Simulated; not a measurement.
# CH5PSSi: one molecule under many settings, part 2 of 2

Gaussian basis; the settings change from run to run. Earlier steps stand in the parts before.

### 8 r2SCAN50/cc-pVTZ

Options: charge -1, multiplicity 2, density fitting with def2-universal-jkfit.

in.yaml reads:

```yaml
crystal:
  periodic: [false, false, false]
  atoms:
    - {symbol: C, position_ang: [-0.200620, 0.895324, -0.920819]}
    - {symbol: Si, position_ang: [0.221545, -0.748985, -0.165874]}
    - {symbol: P, position_ang: [0.789226, -0.957875, 1.960403]}
    - {symbol: S, position_ang: [-1.136929, -1.623011, 1.182912]}
    - {symbol: H, position_ang: [-0.877367, 0.760874, -1.768184]}
    - {symbol: H, position_ang: [-0.687316, 1.534284, -0.182510]}
    - {symbol: H, position_ang: [0.702355, 1.394111, -1.281513]}
    - {symbol: H, position_ang: [0.867761, -1.684733, -1.114552]}
    - {symbol: H, position_ang: [0.409844, 0.383710, 2.273138]}
basis:
  gaussian: {orbitals: cc-pVTZ, fitting: {mean_field: def2-universal-jkfit}}
total_charge: -1
magnetization: {spin_polarized: true, initial_magnetization: 1}
hamiltonian: {xc: {name: r2SCAN50}}
output: {forces: true}
```

The run is started by

```bash
$ dft run in.yaml --threads 2 --pin off --events-out ev --progress --plain --max-ram 4352MiB
```

Output:

```text
Functional definition: r2SCAN50
  name "r2SCAN50"
  cite "Bursch, Neugebauer, Ehlert & Grimme, J. Chem. Phys. 156, 134105 (2022) doi:10.1063/5.0086040"
  cite "Furness, Kaplan, Ning, Perdew & Sun, J. Phys. Chem. Lett. 11, 8208 (2020) doi:10.1021/acs.jpclett.0c02405"
  cite "Furness, Kaplan, Ning, Perdew & Sun, J. Phys. Chem. Lett. 11, 9248 (2020) doi:10.1021/acs.jpclett.0c03077"
  parent r2scan
  parameter a = 0.5
  parameter k0 = 0.174
  parameter k1 = 0.065
  parameter a1 = 4.9479
  exchange = (1 - a)*r2scan_x(k0 = k0, k1 = k1, a1 = a1) + a*exact_x
  correlation = r2scan_c
549 factors; integrals over basis functions are off by at most 1.1e0 eV
mean field evaluation 1: about -29116.7129 eV, gradient 1.8e1 eV
mean field evaluation 2: about -29117.4701 eV, gradient 1.4e1 eV
mean field evaluation 4: about -29118.4380 eV, gradient 9.9e-1 eV
mean field evaluation 8: about -29118.4455 eV, gradient 8.1e-2 eV
mean field evaluation 16: about -29118.4462 eV, gradient 2.4e-3 eV
mean field evaluation 32: about -29117.8834 eV, gradient 4.8e0 eV
mean field -29118.44615996 eV, -1070.0831591869 hartree, gradient 1.3e-5 eV, S^2 0.761917; 4 other end points of the search recorded, 0 dependent functions left out
the calculation of the forces begins
reference -29118.44616740 eV, -1070.0831594604 hartree; 29, 28 occupied and 173, 174 virtual orbitals, 549 factors
Total energy: -29118.44616740 eV, -1070.0831594604 hartree
Atom 0 at    -0.200620     0.895324    -0.920819 Å, force    -0.058341     0.353831    -0.474543 eV/Å
Atom 1 at     0.221545    -0.748985    -0.165874 Å, force    -0.290965    -0.715546     1.772775 eV/Å
Atom 2 at     0.789226    -0.957875     1.960403 Å, force     4.546410     1.912982     1.391448 eV/Å
Atom 3 at    -1.136929    -1.623011     1.182912 Å, force    -4.337661    -1.357948    -2.502824 eV/Å
Atom 4 at    -0.877367     0.760874    -1.768184 Å, force     0.139343     0.116313     0.194239 eV/Å
Atom 5 at    -0.687316     1.534284    -0.182510 Å, force     0.165310    -0.263339    -0.172078 eV/Å
Atom 6 at     0.702355     1.394111    -1.281513 Å, force    -0.252402    -0.071004     0.084162 eV/Å
Atom 7 at     0.867761    -1.684733    -1.114552 Å, force    -0.017993     0.144994    -0.275517 eV/Å
Atom 8 at     0.409844     0.383710     2.273138 Å, force     0.106298    -0.120284    -0.017661 eV/Å
Dipole moment:    -0.066441     0.566266    -0.816938 e Å
```

Run time: 25 s. Hardware: 2 threads of Arm Neoverse V2, shared host.

Largest force 5.189 eV/Å, ⟨S²⟩ 0.762.

### 9 PBE-QIDH/def2-SVP

Set apart from the defaults: density fitting with cc-pVTZ-jkfit, finite nuclei.

in.yaml: that of step 8 with these lines changed.

```diff
@@ -13,6 +13,3 @@
 basis:
-  gaussian: {orbitals: cc-pVTZ, fitting: {mean_field: def2-universal-jkfit}}
-total_charge: -1
-magnetization: {spin_polarized: true, initial_magnetization: 1}
-hamiltonian: {xc: {name: r2SCAN50}}
-output: {forces: true}
+  gaussian: {orbitals: def2-SVP, fitting: {mean_field: cc-pVTZ-jkfit}, nuclear_model: gaussian}
+hamiltonian: {xc: {name: PBE-QIDH}}
```

The command is unchanged.

Output:

```text
Functional definition: PBE-QIDH
  name "PBE-QIDH"
  cite "Brémond, Sancho-García, Pérez-Jiménez & Adamo, J. Chem. Phys. 141, 031101 (2014) doi:10.1063/1.4890314"
  cite "Perdew, Burke & Ernzerhof, Phys. Rev. Lett. 77, 3865 (1996) doi:10.1103/PhysRevLett.77.3865"
  parameter a = 3^(-1/3)
  parameter c = 1/3
  exchange = (1 - a)*pbe_x + a*exact_x
  correlation = (1 - c)*pbe_c + c*(mp2_os + mp2_ss)
592 factors; integrals over basis functions are off by at most 1.2e-1 eV
mean field evaluation 1: about -29084.3824 eV, gradient 2.6e1 eV
mean field evaluation 2: about -29084.3818 eV, gradient 2.6e1 eV
mean field evaluation 4: about -29086.1509 eV, gradient 1.7e0 eV
mean field evaluation 8: about -29086.1638 eV, gradient 4.0e-2 eV
mean field evaluation 16: about -29086.1638 eV, gradient 9.5e-6 eV
mean field -29086.16381135 eV, -1068.8968047572 hartree, gradient 3.6e-6 eV, S^2 0.000000; 0 other end points of the search recorded, 0 dependent functions left out
16 core orbitals not correlated: weight in the atoms' cores, before any rotation towards them, 1.000 or more for the frozen orbitals, at most 0.000 for the correlated occupied ones
reference -29086.16382123 eV, -1068.8968051201 hartree; 12, 12 occupied and 65, 65 virtual orbitals, 592 factors
second order -15.05236891 eV of doubles, -0.00000000 eV of singles
Total energy: -29091.18127753 eV, -1069.0811932382 hartree
```

Run time: 1.9 s. Hardware: 2 threads of Arm Neoverse V2, shared host.

### 10 RPA/STO-3G

in.yaml: that of step 9 with these lines changed.

```diff
@@ -13,3 +13,4 @@
 basis:
-  gaussian: {orbitals: def2-SVP, fitting: {mean_field: cc-pVTZ-jkfit}, nuclear_model: gaussian}
-hamiltonian: {xc: {name: PBE-QIDH}}
+  gaussian: {orbitals: STO-3G}
+hamiltonian: {xc: {name: PBE0}}
+correlation: {method: rpa}
```

Launched as before.

Output:

```text
Functional definition: PBE0
  name "PBE0"
  cite "Adamo & Barone, J. Chem. Phys. 110, 6158 (1999) doi:10.1063/1.478522"
  cite "Perdew, Burke & Ernzerhof, Phys. Rev. Lett. 77, 3865 (1996) doi:10.1103/PhysRevLett.77.3865"
  parent pbe
  parameter a = 0.25
  parameter kappa = 0.804
  parameter beta = 0.06672455060314922
  exchange = (1 - a)*pbe_x(kappa = kappa, mu = beta*pi^2/3) + a*exact_x
  correlation = pbe_c(beta = beta)
431 factors; integrals over basis functions are off by at most 3.2e-5 eV
mean field evaluation 1: about -28778.9114 eV, gradient 1.9e1 eV
mean field evaluation 2: about -28778.8920 eV, gradient 1.9e1 eV
mean field evaluation 4: about -28780.3883 eV, gradient 2.3e0 eV
mean field evaluation 8: about -28780.4118 eV, gradient 5.2e-2 eV
mean field -28780.41179729 eV, -1057.6606254867 hartree, gradient 1.1e-6 eV, S^2 0.000000; 0 other end points of the search recorded, 0 dependent functions left out
16 core orbitals not correlated: weight in the atoms' cores, before any rotation towards them, 0.999 or more for the frozen orbitals, at most 0.000 for the correlated occupied ones
reference -28735.62093104 eV, -1056.0145915123 hartree; 12, 12 occupied and 9, 9 virtual orbitals, 431 factors
Total energy: -28743.30081078 eV, -1056.2968218870 hartree
```

Wall time 0.9 s (2 threads of Arm Neoverse V2, shared host).

### 11 The runs in one table

```csv
level,charge,multiplicity,geometry,functions,energy (eV),time
B3LYP/x2c-TZVPPall,0,1,"relaxed, point charge",227,-29193.784,31 s
B2GP-PLYP/def2-mTZVP,-1,2,relaxed,100,-29103.583,6.5 s
HSE06/cc-pVTZ-DK,0,1,scaled,202,-29171.697,5.5 s
rPW86-PBE/x2c-TZVPPall,1,2,relaxed,227,-29213.381,19 s
revPBE0/def2-TZVPP,0,3,"relaxed, point charge",227,-29114.133,60 s
PBEsol/def2-TZVP,0,1,shaken,172,-29052.902,2.9 s
r2SCAN50/cc-pVTZ,-1,2,relaxed,202,-29118.446,25 s
PBE-QIDH/def2-SVP,0,1,relaxed,93,-29091.181,1.9 s
RPA/STO-3G,0,1,relaxed,37,-28743.301,0.9 s
```

### 12 Summary of results

The summary covers parts 1 to 2.

| quantity | value |
| --- | --- |
| runs | 9 |
| quickest | RPA/STO-3G, 0.9 s |
| slowest | revPBE0/def2-TZVPP, 60 s |
| spread of total energies, same state and geometry | 347.9 eV |

In words: revPBE0/def2-TZVPP took 66 times as long as RPA/STO-3G. The jobs differ in tasks and options as well as level. Total energies at one charge and spin differ by 348 eV between levels, so only differences within one level mean anything.
